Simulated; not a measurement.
# HfGe3: one candidate of a structure search, part 2 of 2

Aim: relax a trial structure of HfGe3 and see where it ends.

DFT PBE, scalar-relativistic, plane waves, PAW.

## (4) Relaxation on the finer mesh

The end of the coarse run is made exact in the group found at a tolerance of 0.06 Å and reduced to its primitive cell.

The input, input.yaml:

```yaml
crystal:
  lattice:
    - [0.0, 3.3990215922, 3.3990215922]
    - [3.3990215922, 0.0, 3.3990215922]
    - [3.3990215922, 3.3990215922, 0.0]
  atoms:
    - { symbol: Hf, position: [0.5, 0.5, 0.5] }
    - { symbol: Ge, position: [0.0, 0.0, 0.0] }
    - { symbol: Ge, position: [0.25, 0.25, 0.25] }
    - { symbol: Ge, position: [0.75, 0.75, 0.75] }
basis:
  ecutwfc: 420
kpoints:
  mp_grid: { grid: [12, 12, 12] }
hamiltonian:
  xc: pbe
scf:
  occupations: { method: gaussian, width: 0.1 }
output:
  forces: true
  stress: true
  eigenvalues: true
relax:
  adjacent_minimum: "off"
  f_tol: 0.01
  max_steps: 80
  cell: { stress_tol: 0.05 }
```

Launch:

```bash
$ dft run input.yaml --threads 1 --pin off --max-ram 2560MiB --backend cpu --events-out ev --progress --plain --runs-dir out
```

Standard output:

```text
Warning: RAYON_NUM_THREADS=1 ignored (pool sized by the plan → 1); use --threads N
Engine: dft, x86_64-unknown-linux-gnu
Pseudopotentials: kind: paw
Pseudopotential: Hf, paw, valence charge 26, recommended cutoff 420 eV (normal), Hf.paw
Pseudopotential: Ge, paw, valence charge 14, recommended cutoff 420 eV (normal), Ge.paw
Functional definition: PBE
  parameter kappa = 0.804
  parameter beta = 0.06672455060314922
  exchange = pbe_x(kappa = kappa, mu = beta*pi^2/3)
  correlation = pbe_c(beta = beta)
Crystal: 4 atoms, lattice volume = 78.540 Å³
Basis set: ecut = 420 eV, 1471 PW (Γ), exchange–correlation on 72×72×72 points (8 copies of the dense FFT grid, shifted against one another)
Bands: 41, of which v1, the nominal top of the filled ones, is band 34 counted from 1 (33 counted from 0)
Symmetry: 48 space group operations
Space group: Fm-3m (ITA 225), of the structure as read, at distance tolerance 4.3e-5 Å
k-points: 72 of 1728
Non-local potential: Hf, projectors of the file, l = 0: 3, l = 1: 2, l = 2: 2, l = 3: 3
Non-local potential: Ge, projectors of the file, l = 0: 2, l = 1: 2, l = 2: 3, l = 3: 1
PAW form: soft (Blöchl's): semilocal exchange-correlation on the pseudo side does not see the compensation charge
PAW one-centre angular grid: Hf, 590 points (default); XC on 64 Gauss nodes
PAW one-centre angular grid: Ge, 590 points (default); XC on 64 Gauss nodes
Initial density: superposition of atomic densities (neutral atoms: chi_scale 0, normalization atom), corrected by the library's trained network
Initial wavefunctions: pseudopotential atomic-orbital guess
Functional: x = pbe(κ = 0.804, μ = 0.2195149727645171), c = pbe(β = 0.06672455060314922)
SCF iter   1: F=—  HF=-28605.558860 eV  |F-HF|=—  |Δ(HF+E_count)|=         —  Δρ=2.17e-3  dr2=6.31e-3  ethr=1.77e-3  ⟨swp⟩=5.2  Hψ=9421  notcnv=0
preconditioner: auto → Kerker (q_TF=auto, 2.664 Å⁻¹)  [metal: Δε(μ)=0.006 eV  Ē_g=20.310 eV  σ=0.100 eV  W_gap=0.03  n_scr=26 (ndim 8)  ℏωp=34.0 eV  f_vac=0.000  D(μ)=3.84/eV (n_scr^D=26)]
SCF iter   2: F=—  HF=-28605.558808 eV  |F-HF|=—  |Δ(HF+E_count)|=   5.24e-5  Δρ=1.29e-3  dr2=1.71e-3  ethr=9.29e-6  ⟨swp⟩=2.0  Hψ=4025  notcnv=0
SCF iter   3: F=—  HF=-28605.558750 eV  |F-HF|=—  |Δ(HF+E_count)|=   5.77e-5  Δρ=3.62e-4  dr2=1.49e-4  ethr=2.51e-6  ⟨swp⟩=2.1  Hψ=5020  notcnv=0
SCF iter   4: F=—  HF=-28605.558682 eV  |F-HF|=—  |Δ(HF+E_count)|=   6.83e-5  Δρ=1.52e-4  dr2=2.30e-5  ethr=2.19e-7  ⟨swp⟩=2.0  Hψ=5301  notcnv=0
SCF iter   5: F=—  HF=-28605.558670 eV  |F-HF|=—  |Δ(HF+E_count)|=   1.20e-5  Δρ=5.46e-5  dr2=1.93e-6  ethr=3.38e-8  ⟨swp⟩=2.0  Hψ=5233  notcnv=0
SCF iter   6: F=—  HF=-28605.558669 eV  |F-HF|=—  |Δ(HF+E_count)|=   1.19e-6  Δρ=2.36e-5  dr2=4.55e-7  ethr=2.84e-9  ⟨swp⟩=2.0  Hψ=4642  notcnv=0
SCF iter   7: F=-28605.558669 eV  HF=-28605.558669 eV  |F-HF|=3.32e-8  |Δ(HF+E_count)|=   5.71e-8  Δρ=6.51e-6  dr2=3.21e-8  ethr=1.47e-10  ⟨swp⟩=5.4  Hψ=12432  notcnv=0
SCF 1 converged in 7 iterations: F = -28605.558669 eV  dr2 = 3.21e-8
relax step   1: F+E_penalty+E_count = -28605.55866858 eV  Δ(F+E_penalty+E_count) = +0.000e0 eV  max|allowed force component| = 7.401e-17 eV/Å  Δτ_max = 0.0000 Å  P = -0.643 GPa  Ω = 78.540 Å³  (7 SCF iters, dr2 threshold 1.00e-7 eV, accepted)
Crystal: 4 atoms, lattice volume = 77.366 Å³
Basis set: ecut = 420 eV, 1459 PW (Γ), exchange–correlation on 72×72×72 points (8 copies of the dense FFT grid, shifted against one another)
Initial density: handed on by an earlier stage of this run
Initial wavefunctions: those handed on with the density
iter 1 solved again at ethr=5.93e-6 eV; its pass at ethr=3.10e-3 eV (dr2=4.03e-3 eV) is discarded
SCF iter   1: F=—  HF=-28605.559896 eV  |F-HF|=—  |Δ(HF+E_count)|=         —  Δρ=1.35e-3  dr2=3.99e-3  ethr=5.93e-6  ⟨swp⟩=1.5  Hψ=11832  notcnv=0
preconditioner: auto → Kerker (q_TF=auto, 2.670 Å⁻¹)  [metal: Δε(μ)=0.017 eV  Ē_g=20.321 eV  σ=0.100 eV  W_gap=0.09  n_scr=26 (ndim 8)  ℏωp=34.3 eV  f_vac=0.000  D(μ)=3.80/eV (n_scr^D=26)]
SCF iter   2: F=—  HF=-28605.559200 eV  |F-HF|=—  |Δ(HF+E_count)|=   6.96e-4  Δρ=5.85e-4  dr2=7.17e-4  ethr=5.87e-6  ⟨swp⟩=1.9  Hψ=3099  notcnv=0
SCF iter   3: F=—  HF=-28605.559041 eV  |F-HF|=—  |Δ(HF+E_count)|=   1.59e-4  Δρ=1.80e-4  dr2=4.81e-5  ethr=1.06e-6  ⟨swp⟩=2.0  Hψ=4037  notcnv=0
SCF iter   4: F=—  HF=-28605.559012 eV  |F-HF|=—  |Δ(HF+E_count)|=   2.94e-5  Δρ=7.51e-5  dr2=4.76e-6  ethr=7.08e-8  ⟨swp⟩=2.0  Hψ=5418  notcnv=0
SCF iter   5: F=—  HF=-28605.559014 eV  |F-HF|=—  |Δ(HF+E_count)|=   2.39e-6  Δρ=2.33e-5  dr2=2.59e-7  ethr=5.88e-10  ⟨swp⟩=3.1  Hψ=12092  notcnv=0
SCF iter   6: F=-28605.559013 eV  HF=-28605.559013 eV  |F-HF|=4.32e-8  |Δ(HF+E_count)|=   8.85e-7  Δρ=1.14e-5  dr2=7.17e-8  ethr=3.80e-10  ⟨swp⟩=4.8  Hψ=11126  notcnv=0
SCF 2 converged in 6 iterations: F = -28605.559013 eV  dr2 = 7.17e-8
relax step   2: F+E_penalty+E_count = -28605.55901307 eV  Δ(F+E_penalty+E_count) = -3.445e-4 eV  max|allowed force component| = 2.082e-16 eV/Å  Δτ_max = 0.0000 Å  P = +0.636 GPa  Ω = 77.366 Å³  energy of the carried Pulay correction = +2.603e-4 eV  (6 SCF iters, dr2 threshold 4.00e-7 eV, accepted)
Crystal: 4 atoms, lattice volume = 77.946 Å³
iter 1 solved again at ethr=1.62e-6 eV; its pass at ethr=3.10e-3 eV (dr2=1.10e-3 eV) is discarded
SCF iter   1: F=—  HF=-28605.560244 eV  |F-HF|=—  |Δ(HF+E_count)|=         —  Δρ=6.72e-4  dr2=1.00e-3  ethr=1.62e-6  ⟨swp⟩=2.7  Hψ=11830  notcnv=0
preconditioner: auto → Kerker (q_TF=auto, 2.667 Å⁻¹)  [metal: Δε(μ)=0.010 eV  Ē_g=20.321 eV  σ=0.100 eV  W_gap=0.06  n_scr=26 (ndim 8)  ℏωp=34.2 eV  f_vac=0.000  D(μ)=3.80/eV (n_scr^D=26)]
SCF iter   2: F=—  HF=-28605.560070 eV  |F-HF|=—  |Δ(HF+E_count)|=   1.73e-4  Δρ=2.88e-4  dr2=1.77e-4  ethr=1.47e-6  ⟨swp⟩=1.9  Hψ=3104  notcnv=0
SCF iter   3: F=—  HF=-28605.560023 eV  |F-HF|=—  |Δ(HF+E_count)|=   4.75e-5  Δρ=9.65e-5  dr2=1.37e-5  ethr=2.60e-7  ⟨swp⟩=2.0  Hψ=4026  notcnv=0
SCF iter   4: F=—  HF=-28605.560014 eV  |F-HF|=—  |Δ(HF+E_count)|=   8.57e-6  Δρ=3.77e-5  dr2=1.18e-6  ethr=2.01e-8  ⟨swp⟩=2.0  Hψ=5412  notcnv=0
SCF iter   5: F=—  HF=-28605.560015 eV  |F-HF|=—  |Δ(HF+E_count)|=   6.65e-7  Δρ=1.17e-5  dr2=6.00e-8  ethr=5.88e-10  ⟨swp⟩=5.0  Hψ=12303  notcnv=0
SCF iter   6: F=-28605.560015 eV  HF=-28605.560015 eV  |F-HF|=1.42e-8  |Δ(HF+E_count)|=   2.06e-7  Δρ=5.73e-6  dr2=1.82e-8  ethr=8.82e-11  ⟨swp⟩=4.0  Hψ=9832  notcnv=0
SCF 3 converged in 6 iterations: F = -28605.560015 eV  dr2 = 1.82e-8
relax step   3: F+E_penalty+E_count = -28605.56001469 eV  Δ(F+E_penalty+E_count) = -1.002e-3 eV  max|allowed force component| = 2.174e-16 eV/Å  Δτ_max = 0.0000 Å  P = -0.008 GPa  Ω = 77.946 Å³  energy of the carried Pulay correction = +1.313e-4 eV  (6 SCF iters, dr2 threshold 4.00e-7 eV, accepted)
Initial wavefunctions: pseudopotential atomic-orbital guess (no wavefunctions were taken with the density)
iter 1 solved again at ethr=4.88e-9 eV; its pass at ethr=3.10e-3 eV (dr2=3.32e-6 eV) is discarded
SCF iter   1: F=—  HF=-28605.559895 eV  |F-HF|=—  |Δ(HF+E_count)|=         —  Δρ=9.30e-6  dr2=2.33e-8  ethr=4.88e-9  ⟨swp⟩=3.2  Hψ=18034  notcnv=0
preconditioner: auto → Kerker (q_TF=auto, 2.667 Å⁻¹)  [metal: Δε(μ)=0.003 eV  Ē_g=20.315 eV  σ=0.100 eV  W_gap=0.02  n_scr=26 (ndim 8)  ℏωp=34.2 eV  f_vac=0.000  D(μ)=3.81/eV (n_scr^D=26)]
SCF iter   2: F=—  HF=-28605.559887 eV  |F-HF|=—  |Δ(HF+E_count)|=   7.38e-6  Δρ=6.10e-6  dr2=1.60e-8  ethr=3.42e-11  ⟨swp⟩=2.1  Hψ=5436  notcnv=0
SCF iter   3: F=—  HF=-28605.559887 eV  |F-HF|=—  |Δ(HF+E_count)|=   6.14e-9  Δρ=3.25e-6  dr2=3.71e-9  ethr=2.35e-11  ⟨swp⟩=2.0  Hψ=5325  notcnv=0
SCF iter   4: F=—  HF=-28605.559887 eV  |F-HF|=—  |Δ(HF+E_count)|=   3.39e-9  Δρ=1.20e-6  dr2=9.52e-10  ethr=5.46e-12  ⟨swp⟩=2.0  Hψ=5408  notcnv=0
SCF iter   5: F=—  HF=-28605.559887 eV  |F-HF|=—  |Δ(HF+E_count)|=  5.57e-10  Δρ=4.23e-7  dr2=6.55e-11  ethr=1.40e-12  ⟨swp⟩=2.0  Hψ=5327  notcnv=0
SCF iter   6: F=-28605.559887 eV  HF=-28605.559887 eV  |F-HF|=0.00e0  |Δ(HF+E_count)|=  5.09e-11  Δρ=9.32e-8  dr2=5.81e-12  ethr=1.00e-12  ⟨swp⟩=4.0  Hψ=10562  notcnv=0
SCF 4 converged in 6 iterations: F = -28605.559887 eV  dr2 = 5.81e-12
relax step   4: F+E_penalty+E_count = -28605.55988741 eV  Δ(F+E_penalty+E_count) = +1.273e-4 eV  max|allowed force component| = 2.822e-16 eV/Å  Δτ_max = 0.0000 Å  P = -0.008 GPa  Ω = 77.946 Å³  stress off target by 7.82e-3 GPa  SCF on the basis re-selected at this cell (its energy is not comparable with the rows above)  (6 SCF iters)
basis re-selected at this cell: Δ(F+E_penalty+E_count) = +1.273e-4 eV, ΔP = -0.000 GPa vs the last step (what re-selecting the basis moved, of the pressure what is left beyond the Pulay correction that the steps carried, after the strain that the cell walked since its last selection, with what the two solves' SCF thresholds leave and, on support functions, any second-order correction that the steps lacked; it is no measure of the basis error at this ecutwfc). This SCF's stress stands 7.82e-3 GPa from its target on what of the cell is left free (relax.cell.stress_tol is 5.00e-2 GPa) and its largest allowed force component is 2.82e-16 eV/Å (relax.f_tol is 1.00e-2 eV/Å): within both
SCF converged after 6 iterations
Free energy (F): -28605.559887 eV
Harris-Foulkes:  -28605.559887 eV  (|F-HF|=0.00e0)
Internal energy: -28605.540842 eV  (E = F + TS)
E sigma→0 (E₀):  -28605.550365 eV
Entropy (-TS):   -0.019045 eV (-4.761 meV/atom)
Fermi energy:    13.914089 eV
--- Per-component energies (eV) ---
  E_band       = -353.115488
  E_kinetic    = 754.329605
  E_local      = -11850.828777  (includes V_loc(G=0)·N_el)
  E_nonlocal   = 2.514510
  E_hartree    = 5348.924374
  E_xc         = -526.784532
  E_vxc        = -459.786707  (∫ρ·V_xc dr)
  E_paw        = -12977.108435  (= ΣΔE_a)
  E_vpaw       = 502.806228  (= ΣTr[D̂ρ^β])
  E_aug_tail   = 0.000824  (compensation charges beyond the density's cutoff)
  E_ewald      = -9356.588411
  E_smearing   = -0.019045  (= −TS)
  E_closure    = 0.000000  (closes the sum)
  Σ components = -28605.559887   (vs F -28605.559887, Δ=0.00e0)
--- Forces (eV/Å), atoms counted from 1 ---
  atom   1  Hf     0.00000000     0.00000000    -0.00000000
  atom   2  Ge     0.00000000    -0.00000000     0.00000000
  atom   3  Ge    -0.00000000     0.00000000    -0.00000000
  atom   4  Ge     0.00000000     0.00000000     0.00000000
  max |Σ_I F_I| component: 7.40e-17 eV/Å
--- Stress (GPa, compression-positive) ---
       -0.007817      -0.000000      -0.000000
       -0.000000      -0.007817      -0.000000
       -0.000000      -0.000000      -0.007817
  P = ⅓ Tr σ = -0.0078 GPa (-0.078 kbar)
--- Band table (eV; the first three rows and the last of 72) ---
  k-point 0: bands = ["-48.7934", "-17.4331", "-17.4331", "-17.4331", "-10.8185", "-10.8185", "-10.8185", "-10.8155", "-10.8155", "-10.4083", "-10.4083", "-10.4055", "-10.4055", "-10.4055", "-10.3874", "-10.3874", "-10.3874", "-10.3637", "-10.3637", "1.2147", "1.2147", "1.2147", "1.2334", "1.2334", "1.2334", "1.2360", "1.5775", "8.1070", "9.6955", "10.5553", "10.5553", "10.5553", "12.6076", "12.6076", "12.6076", "14.0373", "14.0373", "16.2558", "16.2558", "16.2558", "19.4494"]
  k-point 1: bands = ["-48.7933", "-17.4338", "-17.4332", "-17.4332", "-10.8186", "-10.8186", "-10.8185", "-10.8153", "-10.8153", "-10.4078", "-10.4078", "-10.4057", "-10.4050", "-10.4050", "-10.3877", "-10.3876", "-10.3876", "-10.3645", "-10.3645", "1.2146", "1.2148", "1.2148", "1.2333", "1.2333", "1.2334", "1.2365", "1.6483", "7.8557", "9.4193", "10.5483", "10.5483", "10.7575", "12.4559", "12.4559", "13.1714", "14.3263", "14.3263", "15.6445", "16.1673", "16.1673", "19.4786"]
  k-point 2: bands = ["-48.7933", "-17.4355", "-17.4334", "-17.4334", "-10.8188", "-10.8188", "-10.8184", "-10.8148", "-10.8148", "-10.4063", "-10.4063", "-10.4057", "-10.4038", "-10.4038", "-10.3888", "-10.3881", "-10.3881", "-10.3668", "-10.3668", "1.2142", "1.2152", "1.2152", "1.2329", "1.2329", "1.2334", "1.2377", "1.8586", "7.2505", "8.8772", "10.5061", "10.5061", "11.3821", "12.2584", "12.2584", "14.3179", "14.6510", "14.9007", "14.9007", "15.9664", "15.9664", "19.5251"]
  k-point 71: bands = ["-48.7932", "-17.4394", "-17.4394", "-17.4363", "-10.8202", "-10.8187", "-10.8187", "-10.8138", "-10.8122", "-10.4058", "-10.4049", "-10.4004", "-10.4004", "-10.3957", "-10.3947", "-10.3947", "-10.3876", "-10.3744", "-10.3744", "1.2153", "1.2153", "1.2166", "1.2313", "1.2314", "1.2314", "1.2453", "4.8180", "5.1466", "5.1466", "8.2227", "11.6552", "11.6552", "13.5934", "13.6350", "13.9627", "15.6524", "16.4302", "16.4302", "17.1283", "17.7368", "19.4918"]
--- Relaxed structure (3 steps of the walk, 3 accepted, 1 SCFs on fresh bases) ---
  F+E_penalty+E_count = -28605.55988741 eV   max|allowed force component| = 2.822e-16 eV/Å   (the final SCF, on the basis selected at the relaxed cell)
  cell:  # Å, volume = 77.9456 Å³
    - [-5.095372032895588e-35, 3.390422729067424, 3.390422729067424]
    - [3.390422729067424, 2.1655331139806256e-34, 3.390422729067424]
    - [3.390422729067424, 3.390422729067424, 8.916901057567281e-35]
  atoms:
    - { symbol: Hf, position: [0.5, 0.5, 0.5] }
    - { symbol: Ge, position: [2.8360162904478517e-34, -3.26982939627078e-34, -1.257172674017466e-34] }
    - { symbol: Ge, position: [0.25, 0.25, 0.25] }
    - { symbol: Ge, position: [0.75, 0.75, 0.75] }
```

Run time: 1.8 min. Hardware: 1 thread of Intel Xeon at 2.50GHz (Skylake/Cascade Lake), shared host; peak memory 0.53 GiB.

Relaxation path:

| step | E - E(step 1) (eV/cell) | largest force component (eV/Å) | pressure (GPa) | volume (Å³) |
| --- | --- | --- | --- | --- |
| 1 | 0.0000 | 0.0000 | -0.64 | 78.54 |
| 2 | -0.0003 | 0.0000 | 0.64 | 77.37 |
| 3 | -0.0013 | 0.0000 | -0.01 | 77.95 |
| 4 | -0.0012 | 0.0000 | -0.01 | 77.95 |

Step 1 is the start. Step 4 repeats the geometry before it on a plane-wave basis chosen anew for that cell, so its energy need not be comparable with the rows above.

Lengths and angles in the start's conventional setting:

|  | before | after | change |
| --- | --- | --- | --- |
| a (Å) | 6.798 | 6.781 | -0.3 % |
| b (Å) | 6.798 | 6.781 | -0.3 % |
| c (Å) | 6.798 | 6.781 | -0.3 % |
| volume (Å³/atom) | 19.64 | 19.49 | -0.8 % |
| shortest distance (Å) | 2.944 | 2.936 | -0.3 % |
| space group (0.01 Å) | Fm-3m | Fm-3m | same |

Forces and stress were held to the start's 48 operations: a distortion of lower symmetry was not tested.

## (5) Outcome

This closing draws on all 2 parts. Changes of volume or cell count from the first structure of part 1.

| quantity | value |
| --- | --- |
| symmetry at the end (tolerance 0.05 Å) | space group Fm-3m (No. 225) |
| conventional cell | a = 6.781 Å, b = 6.781 Å, c = 6.781 Å, α = 90.00°, β = 90.00°, γ = 90.00° |
| volume | 19.49 Å³/atom |
| energy over the elements | +0.19 eV/atom |
| gap on the mesh | none (metal) |

What this shows: The space group Fm-3m (No. 225) is kept, and the volume per atom shrinks by 11.5 % from the first guess. The formation energy is positive, so the separate elements lie lower. No finished test with a distortion of lower symmetry is shown, so the end may be a saddle point. The runs treat Hf without spin-orbit coupling.
